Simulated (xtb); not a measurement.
**ZrO (SMILES [O][Zr]) at GFN2-xTB**

Aim: the harmonic vibrations of ZrO. 

Program for the calculation: xtb 6.7.1 later snapshot.

1 further run of the same task is left out (set aside as unsound or not needed).

**The experiment to reproduce.**

From Huber and Herzberg, Constants of Diatomic Molecules, for the gas: harmonic wavenumber 969.76 cm⁻¹.

The runs below are set against these values where they give the same quantity.

**1. The structure to begin with**

The species is ZrO (2 atoms), meant as a singlet with charge 0. As SMILES, `[O][Zr]`. Geometry: optimised at GFN2-xTB.

Bond lengths: O1–Zr2 1.752 Å.

**2. Vibrational wavenumbers at GFN2-xTB**

File geom.xyz:

```xyz
2
OZr
O      0.000000     0.000000    -0.020039
Zr     0.000000     0.000000     1.731639
```

Launch:

```
$ xtb --ptb --hess --raman -P 1 -- geom.xyz > run.log 2> xtb.err
```

What it wrote:

```text
* xtb version 6.7.1
[...]
          :  # basis functions                  14          :
[...]
          :  # electrons                        10          :
[...]
          :  Hamiltonian                  GFN2-xTB          :
[...]
          :  net charge                          0          :
          :  unpaired electrons                  0          :
[...]
   *** convergence criteria satisfied after 14 iterations ***
[...]
         ::                     SUMMARY                     ::
         :::::::::::::::::::::::::::::::::::::::::::::::::::::
         :: total energy              -5.480884047165 Eh    ::
         :: gradient norm              0.000000285484 Eh/a0 ::
         :: HOMO-LUMO gap              1.658208904090 eV    ::
         ::.................................................::
         :: SCC energy                -5.509112377090 Eh    ::
         :: -> isotropic ES            0.036446886158 Eh    ::
         :: -> anisotropic ES          0.013352778453 Eh    ::
         :: -> anisotropic XC         -0.011845481709 Eh    ::
         :: -> dispersion             -0.000891474876 Eh    ::
         :: repulsion energy           0.028228329926 Eh    ::
         :: add. restraining           0.000000000000 Eh    ::
         :: total charge              -0.000000000000 e     ::
         :::::::::::::::::::::::::::::::::::::::::::::::::::::
[...]
         5        2.0000           -0.3179390              -8.6516 (HOMO)
         6                         -0.2570010              -6.9934 (LUMO)
[...]
     #   Z          covCN         q      C6AA      α(0)
     1   8          0.702    -0.524    24.408     6.619
     2  40          0.702     0.524  1594.781   117.882
[...]
     #   Z sym  total        # sym  WBO       # sym  WBO       # sym  WBO
 ---------------------------------------------------------------------------
     1   8      2.348 --     2      2.348
     2  40      2.348 --     1      2.348
 ---------------------------------------------------------------------------
[...]
molecular dipole:
                 x           y           z       tot (Debye)
 q only:        0.000       0.000       1.736
   full:        0.000       0.000       2.993       7.608
molecular quadrupole (traceless):
[...]
         ::                  THERMODYNAMIC                  ::
         :::::::::::::::::::::::::::::::::::::::::::::::::::::
         :: total free energy          -5.501505145709 Eh   ::
         ::.................................................::
         :: total energy               -5.480884047165 Eh   ::
         :: zero point energy           0.001898357280 Eh   ::
         :: G(RRHO) w/o ZPVE           -0.022519455824 Eh   ::
         :: G(RRHO) contrib.           -0.020621098544 Eh   ::
         :::::::::::::::::::::::::::::::::::::::::::::::::::::
[...]
          | TOTAL ENERGY               -5.480884047165 Eh   |
          | TOTAL ENTHALPY             -5.475611716330 Eh   |
          | TOTAL FREE ENERGY          -5.501505145709 Eh   |
          | GRADIENT NORM               0.000000310925 Eh/α |
[...]
```

Standard error:

```text
normal termination of xtb
```

Run time: 0.12 s. Hardware: 1 thread of Arm Neoverse N1, shared host.

**3. Results**

Level: GFN2-xTB.

| quantity | value |
| --- | --- |
| total energy | -5.48088 Eh |
| dipole moment | 7.61 D |
| HOMO energy | -8.65 eV |
| LUMO energy | -6.99 eV |
| HOMO–LUMO gap | 1.66 eV |
| dispersion energy | -2.34 kJ/mol |
| mean polarisability (D4 model) | 124.5 bohr³ |
| harmonic wavenumber | 833 cm⁻¹ |
| zero-point energy | 5.0 kJ/mol |

In words: The one mode is real, so the shape is a minimum at this level. The measured harmonic wavenumber is 970 cm⁻¹ (Huber and Herzberg, Constants of Diatomic Molecules); the computed value is 136 cm⁻¹ (14 %) too low.
